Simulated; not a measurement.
# TaGa3: convergence with smearing width

TaGa3:

```
Ta Ga
1.0
    -1.89500    1.89500    4.47000
     1.89500   -1.89500    4.47000
     1.89500    1.89500   -4.47000
Ta Ga
1 3
Direct
  0.00000 0.00000 0.00000
  0.25000 0.75000 0.50000
  0.75000 0.25000 0.50000
  0.50000 0.50000 0.00000
```

| Quantity | Value |
| --- | --- |
| Program | unnamed code |
| Task | convergence study |
| Functional | r2SCAN |
| Potentials or basis | NC |
| Cutoff | 1230 eV (not typed: the program's choice for these potentials) |
| k mesh | 8 × 8 × 8 |
| Occupations | methfessel-paxton, width 0.3 eV |
| Spin | no spin polarisation |

These are the settings of the first run; the series varies smearing width, with any setting tied to it.

Hardware: 2 threads of Arm Neoverse V2 (shared host).

```
smearing width  energy less the tightest run, at zero smearing (meV/atom)  pressure (GPa)  SCF cycles  CPU time (s)  peak memory (GiB)
        0.3 eV                                                       0.34           -3.78           9            83                1.6
        0.2 eV                                                      -0.03           -3.75           9            83                1.6
       0.15 eV                                                      -0.07           -3.74           9            83                1.6
        0.1 eV                                                      -0.05           -3.74           9            83                1.6
       0.05 eV                                                      -0.03           -3.73          10            79                1.6
      0.025 eV                                                      -0.02           -3.73          10            82                1.6
       0.01 eV                                                       0.00           -3.73           9            74                1.6
      0.005 eV                                                       0.00           -3.73          10            82                1.6
```

Against the tightest run, the energy stays within 1 meV/atom from 0.3 eV on; the pressure stays within 0.1 GPa from 0.3 eV on. Narrower smearing needs a denser k mesh, so at a fixed mesh the narrowest width isn't the most accurate. The tightest run that finished is the yardstick and may itself not be fully converged.

Spin-orbit coupling is left out, which matters for the levels of Ta.
